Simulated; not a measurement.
# BaZn: trial inputs

The task: vary one input for BaZn at random, run each variation, and where one fails, undo its changes one group at a time.

Method: DFT PBE, scalar-relativistic, plane waves, PAW for the reference; the trials change it, as their inputs show.

4 further runs of the same task are left out: 2 that didn't finish, 2 set aside as unsound or not needed.

## (1) Starting point

Symmetry: Pm-3m, No. 221, cubic system. The conventional cell has a = 4.079 Å, b = 4.079 Å, c = 4.079 Å, α = 90.00°, β = 90.00°, γ = 90.00°. Ba (site symmetry m-3m) has 8 Zn at 3.53 Å as nearest neighbours. Zn (site symmetry m-3m) has 8 Ba at 3.53 Å as nearest neighbours.

Structure file:

```cif
data_structure
_symmetry_space_group_name_H-M 'Pm-3m'
_symmetry_Int_Tables_number 221
_cell_length_a 4.0785
_cell_length_b 4.0785
_cell_length_c 4.0785
_cell_angle_alpha 90.000
_cell_angle_beta 90.000
_cell_angle_gamma 90.000
_cell_volume 67.84
loop_
_atom_site_label
_atom_site_type_symbol
_atom_site_symmetry_multiplicity
_atom_site_Wyckoff_symbol
_atom_site_fract_x
_atom_site_fract_y
_atom_site_fract_z
_atom_site_occupancy
Ba1 Ba 1 a 0.00000 0.00000 0.00000 1
Zn1 Zn 1 b 0.50000 0.50000 0.50000 1
```

Source of the structure: the Materials Project (structure only). It is taken as it stands there.

## (2) The reference input

File input.yaml:

```yaml
crystal:
  lattice:
    - [4.07851334, 0.0, 0.0]
    - [0.0, 4.07851334, 0.0]
    - [0.0, 0.0, 4.07851334]
  atoms:
    - { symbol: Ba, position: [0.0, 0.0, 0.0] }
    - { symbol: Zn, position: [0.5, 0.5, 0.5] }
basis:
  ecutwfc: 420
kpoints:
  mp_grid: { grid: [4, 4, 4] }
hamiltonian:
  xc: pbe
scf:
  occupations: { method: gaussian, width: 0.1 }
output:
  forces: true
  stress: true
  eigenvalues: true
```

It was run beforehand and gave: -4634.4516 eV/atom at zero smearing, pressure -0.16 GPa, largest force 0.000 eV/Å, no gap on the mesh, in 8 SCF cycles and 3.2 s.

The inputs are trials, many of them unsound on purpose. Their numbers show the effect of the settings and aren't properties of the material. Energies are extrapolated to zero smearing. Many trials also carry a cap on SCF cycles, which stays when other changes are undone.

## (3) Trial 1

input.yaml, as its differences from that of step 2:

```diff
@@ -9,3 +9,4 @@
 basis:
-  ecutwfc: 420
+  ecutwfc: "36 Ry"
+  precision: f64
 kpoints:
@@ -16,2 +17,4 @@
   occupations: { method: gaussian, width: 0.1 }
+  mixing: { beta: 0.047 }
+  max_iter: 87
 output:
```

Started as:

```sh
$ dft run input.yaml --threads 1 --pin off --max-ram 1331MiB --backend cpu --events-out ev --progress --plain --runs-dir out
```

The log of the run (excerpt; [...] marks lines left out):

```text
[...]
SCF converged after 11 iterations
Free energy (F): -9268.912927 eV
[...]
E sigma→0 (E₀):  -9268.904436 eV
Entropy (-TS):   -0.016982 eV (-8.491 meV/atom)
Fermi energy:    7.736197 eV
[...]
--- Forces (eV/Å), atoms counted from 1 ---
  atom   1  Ba    -0.00000000    -0.00000000     0.00000000
  atom   2  Zn     0.00000000    -0.00000000    -0.00000000
[...]
--- Stress (GPa, compression-positive) ---
       -0.159515       0.000000       0.000000
        0.000000      -0.159515       0.000000
        0.000000       0.000000      -0.159515
  P = ⅓ Tr σ = -0.1595 GPa (-1.595 kbar)
--- Band table (eV; the first three rows and the last of 10) ---
  k-point 0: bands = ["-20.4263", "-5.4057", "-5.4057", "-5.4057", "0.8244", "0.8244", "0.8900", "0.8900", "0.8900", "2.5130", "8.3977", "8.3977", "11.4235", "11.4235", "11.4235"]
[...]
```

It took 7.9 s on 1 thread of an x86-64 CPU, shared host; peak memory 0.33 GiB.

The run converges in 11 SCF iterations on 10 irreducible k-points: energy 0.62 meV per atom below the reference, pressure -0.16 GPa, no gap on the mesh.

## (4) Trial 2

input.yaml, as its differences from that of step 2:

```diff
@@ -9,3 +9,3 @@
 basis:
-  ecutwfc: 420
+  ecutwfc: 370
 kpoints:
@@ -16,2 +16,5 @@
   occupations: { method: gaussian, width: 0.1 }
+  mixing: { preconditioner: resta }
+  algorithm: fast
+  max_iter: 59
 output:
```

Started as:

```sh
$ dft run input.yaml --threads 1 --pin off --max-ram 1331MiB --backend cpu --events-out ev --progress --plain --runs-dir out
```

The log of the run:

```text
Error: YAML parse error: error: line 18 column 14: unknown variant `fast`, expected one of auto, density_mixing, direct_min
  --> <input>:18:14
   |
16 |   occupations: { method: gaussian, width: 0.1 }
17 |   mixing: { preconditioner: resta }
18 |   algorithm: fast
   |              ^ unknown variant `fast`, expected one of auto, density_mixing, direct_min
19 |   max_iter: 59
20 | output:
   |
```

Wall time 0.03 s (1 thread, shared host); peak memory 0.05 GiB.

The program refuses the input.

## (5) Trial 2, with the solver set back

input.yaml, as its differences from that of step 4:

```diff
@@ -17,3 +17,2 @@
   mixing: { preconditioner: resta }
-  algorithm: fast
   max_iter: 59
```

Started as:

```sh
$ dft run input.yaml --threads 1 --pin off --max-ram 1331MiB --backend cpu --events-out ev --progress --plain --runs-dir out
```

The log of the run (excerpt; [...] marks lines left out):

```text
Warning: basis.ecutwfc = 370 eV is below the records' recommended 420 eV, and the density's cutoff is lower with it unless basis.ecutrho_ratio is high enough to keep the records' density cutoff: compare with a run at a higher cutoff
Warning: RAYON_NUM_THREADS=1 ignored (pool sized by the plan → 1); use --threads N
[...]
Pseudopotentials: kind: paw
Pseudopotential: Ba, paw, valence charge 10, recommended cutoff 420 eV (normal), Ba.paw
Pseudopotential: Zn, paw, valence charge 12, recommended cutoff 420 eV (normal), Zn.paw
Functional definition: PBE
[...]
Crystal: 2 atoms, lattice volume = 67.843 Å³
Basis set: ecut = 370 eV, 1045 PW (Γ), exchange–correlation on 54×54×54 points (8 copies of the dense FFT grid, shifted against one another)
Bands: 15, of which v1, the nominal top of the filled ones, is band 11 counted from 1 (10 counted from 0)
Symmetry: 48 space group operations
Space group: Pm-3m (ITA 221), of the structure as read, at distance tolerance 4.1e-5 Å
k-points: 10 of 64
[...]
SCF iter   1: F=—  HF=-9268.910039 eV  |F-HF|=—  |Δ(HF+E_count)|=         —  Δρ=1.03e-3  dr2=4.32e-4  ethr=1.77e-3  ⟨swp⟩=7.2  Hψ=954  notcnv=0
[...]
SCF iter   8: F=-9268.909906 eV  HF=-9268.909906 eV  |F-HF|=2.11e-8  |Δ(HF+E_count)|=   2.55e-8  Δρ=7.02e-6  dr2=2.08e-8  ethr=4.55e-10  ⟨swp⟩=4.7  Hψ=523  notcnv=0
[...]
SCF converged after 8 iterations
Free energy (F): -9268.909906 eV
[...]
E sigma→0 (E₀):  -9268.901419 eV
Entropy (-TS):   -0.016974 eV (-8.487 meV/atom)
Fermi energy:    7.736867 eV
[...]
--- Forces (eV/Å), atoms counted from 1 ---
  atom   1  Ba    -0.00000000     0.00000000    -0.00000000
  atom   2  Zn     0.00000000     0.00000000     0.00000000
[...]
--- Stress (GPa, compression-positive) ---
       -0.160181      -0.000000       0.000000
       -0.000000      -0.160181      -0.000000
        0.000000      -0.000000      -0.160181
  P = ⅓ Tr σ = -0.1602 GPa (-1.602 kbar)
--- Band table (eV; the first three rows and the last of 10) ---
  k-point 0: bands = ["-20.4258", "-5.4051", "-5.4051", "-5.4051", "0.8267", "0.8267", "0.8924", "0.8924", "0.8924", "2.5134", "8.3992", "8.3992", "11.4247", "11.4247", "11.4247"]
[...]
```

It took 2.7 s on 1 thread of an x86-64 CPU, shared host; peak memory 0.31 GiB.

The run converges in 8 SCF iterations on 10 irreducible k-points: energy 0.89 meV per atom above the reference, pressure -0.16 GPa, no gap on the mesh. It warns that the cutoff lies under the recommended one.

## (6) Trial 3

input.yaml, as its differences from that of step 2:

```diff
@@ -13,5 +13,7 @@
 hamiltonian:
-  xc: pbe
+  xc: revpbe
 scf:
   occupations: { method: gaussian, width: 0.1 }
+  max_iter: 30
+  convergence: { dr2_threshold: "1e-8 eV" }
 output:
```

Started as:

```sh
$ dft run input.yaml --threads 1 --pin off --max-ram 1331MiB --backend cpu --events-out ev --progress --plain --runs-dir out
```

The log of the run (excerpt; [...] marks lines left out):

```text
Warning: output.stress: scf.convergence.dr2_threshold = 1e-8 eV is looser than the 2e-10 eV advised for a printed stress (1e-10 eV for each atom of the cell: 2). What an SCF threshold leaves in a stress goes as its square root, and in the free energy as the threshold itself, and one [...]
Warning: RAYON_NUM_THREADS=1 ignored (pool sized by the plan → 1); use --threads N
[...]
Pseudopotentials: kind: paw
Pseudopotential: Ba, paw, valence charge 10, recommended cutoff 420 eV (normal), Ba.paw
Pseudopotential: Zn, paw, valence charge 12, recommended cutoff 420 eV (normal), Zn.paw
Functional definition: revPBE
[...]
Crystal: 2 atoms, lattice volume = 67.843 Å³
Basis set: ecut = 420 eV, 1357 PW (Γ), exchange–correlation on 60×60×60 points (8 copies of the dense FFT grid, shifted against one another)
Bands: 15, of which v1, the nominal top of the filled ones, is band 11 counted from 1 (10 counted from 0)
Symmetry: 48 space group operations
Space group: Pm-3m (ITA 221), of the structure as read, at distance tolerance 4.1e-5 Å
k-points: 10 of 64
[...]
SCF iter   1: F=—  HF=-9279.634698 eV  |F-HF|=—  |Δ(HF+E_count)|=         —  Δρ=2.66e-3  dr2=2.35e-3  ethr=1.77e-3  ⟨swp⟩=7.4  Hψ=979  notcnv=0
[...]
SCF iter   9: F=-9279.634648 eV  HF=-9279.634648 eV  |F-HF|=7.26e-9  |Δ(HF+E_count)|=   1.65e-8  Δρ=3.77e-6  dr2=6.66e-9  ethr=4.55e-11  ⟨swp⟩=2.8  Hψ=549  notcnv=0
[...]
SCF converged after 9 iterations
Free energy (F): -9279.634648 eV
[...]
E sigma→0 (E₀):  -9279.626372 eV
Entropy (-TS):   -0.016552 eV (-8.276 meV/atom)
Fermi energy:    7.836687 eV
[...]
--- Forces (eV/Å), atoms counted from 1 ---
  atom   1  Ba    -0.00000000     0.00000000     0.00000000
  atom   2  Zn     0.00000000     0.00000000     0.00000000
[...]
--- Stress (GPa, compression-positive) ---
        0.757410       0.000000       0.000000
        0.000000       0.757410       0.000000
        0.000000       0.000000       0.757410
  P = ⅓ Tr σ = 0.7574 GPa (7.574 kbar)
--- Band table (eV; the first three rows and the last of 10) ---
  k-point 0: bands = ["-20.3588", "-5.3504", "-5.3504", "-5.3504", "0.9170", "0.9170", "0.9828", "0.9828", "0.9828", "2.6201", "8.5131", "8.5131", "11.5229", "11.5229", "11.5229"]
[...]
```

It took 3.8 s on 1 thread of an x86-64 CPU, shared host; peak memory 0.32 GiB.

The run converges in 9 SCF iterations on 10 irreducible k-points: pressure 0.76 GPa, no gap on the mesh. It warns that the typed SCF threshold is loose for the stress.

## (7) Trial 4

File input.yaml:

```yaml
crystal:
  lattice:
    - [4.07851334, 0.0, 0.0]
    - [0.0, 4.07851334, 0.0]
    - [0.0, 0.0, 4.07851334]
  atoms:
    - { symbol: Ba, position: [0.0, 0.0, 0.0] }
    - { symbol: Zn, position: [0.5, 0.5, 0.5] }
total_charge: 0.1
basis:
  ecutwfc: 310
kpoints:
  mp_grid: { grid: [2, 2, 2] }
hamiltonian:
  xc: pbe
  hubbard: { sites: [{ species: Zn, l: d, u_eff: 2.3 }] }
scf:
  occupations: { method: fermi_dirac, width: 0.0074 }
  n_extra_bands: 20
  max_iter: 30
  convergence: { dr2_threshold: "1e-11 eV" }
output:
  forces: true
  stress: true
  eigenvalues: true
```

Started as:

```sh
$ dft run input.yaml --threads 1 --pin off --max-ram 1331MiB --backend cpu --events-out ev --progress --plain --runs-dir out
```

The log of the run (excerpt; [...] marks lines left out):

```text
Warning: basis.ecutwfc = 310 eV is below the records' recommended 420 eV, and the density's cutoff is lower with it unless basis.ecutrho_ratio is high enough to keep the records' density cutoff: compare with a run at a higher cutoff
Warning: RAYON_NUM_THREADS=1 ignored (pool sized by the plan → 1); use --threads N
Ba: projections on atomic orbitals take those of the free atom [Kr 4d10] 5s2 5p6 6s2, of charge +0.00 (hamiltonian.pseudopotentials.projection_atoms); the dataset's partial waves leave at most 9.7e-6 of an orbital's norm unspanned inside its sphere
Zn: projections on atomic orbitals take those of the free atom [Ar] 3d10 4s2, of charge +0.00 (hamiltonian.pseudopotentials.projection_atoms); the dataset's partial waves leave at most 6.8e-7 of an orbital's norm unspanned inside its sphere
scf.n_extra_bands = 20 over 11 filled bands (N_el = 21.9): the run solves 31 bands
[...]
Pseudopotentials: kind: paw
Pseudopotential: Ba, paw, valence charge 10, recommended cutoff 420 eV (normal), Ba.paw
[...]
Bands: 31, of which v1, the nominal top of the filled ones, is band 11 counted from 1 (10 counted from 0)
Symmetry: 48 space group operations
Space group: Pm-3m (ITA 221), of the structure as read, at distance tolerance 4.1e-5 Å
k-points: 4 of 8
[...]
SCF iter   1: F=—  HF=-9271.031646 eV  |F-HF|=—  |Δ(HF+E_count)|=         —  Δρ=4.55e-2  dr2=2.06e0  ethr=3.10e-3  ⟨swp⟩=6.0  Hψ=654  notcnv=0  defer=12
[...]
SCF iter  10: F=-9270.213375 eV  HF=-9270.213375 eV  |F-HF|=0.00e0  |Δ(HF+E_count)|=  1.82e-11  Δρ=2.00e-8  dr2=1.74e-13  ethr=1.00e-12  ⟨swp⟩=14.8  Hψ=835  notcnv=0
[...]
SCF converged after 10 iterations
Free energy (F): -9270.213375 eV
[...]
E sigma→0 (E₀):  -9270.212449 eV
Entropy (-TS):   -0.001851 eV (-0.926 meV/atom)
Fermi energy:    8.461287 eV
[...]
--- Forces (eV/Å), atoms counted from 1 ---
  atom   1  Ba    -0.00000000    -0.00000000     0.00000000
  atom   2  Zn    -0.00000000    -0.00000000    -0.00000000
[...]
--- Stress (GPa, compression-positive) ---
       -1.461806       0.000000       0.000000
        0.000000      -1.461806       0.000000
        0.000000       0.000000      -1.461806
  P = ⅓ Tr σ = -1.4618 GPa (-14.618 kbar)
--- Band table (eV) ---
[...]
Occupation matrices written to <dir>
```

Run time: 4.1 s. Hardware: 1 thread of an x86-64 CPU, shared host; peak memory 0.3 GiB.

The run converges in 10 SCF iterations on 4 irreducible k-points: pressure -1.46 GPa (with the neutralising background of the charged cell), no gap on the mesh. It warns that the cutoff lies under the recommended one; that the count of filled bands differs between k-points. Under a U the state reached may not be the lowest.

(Continued in part 2 of 2.)
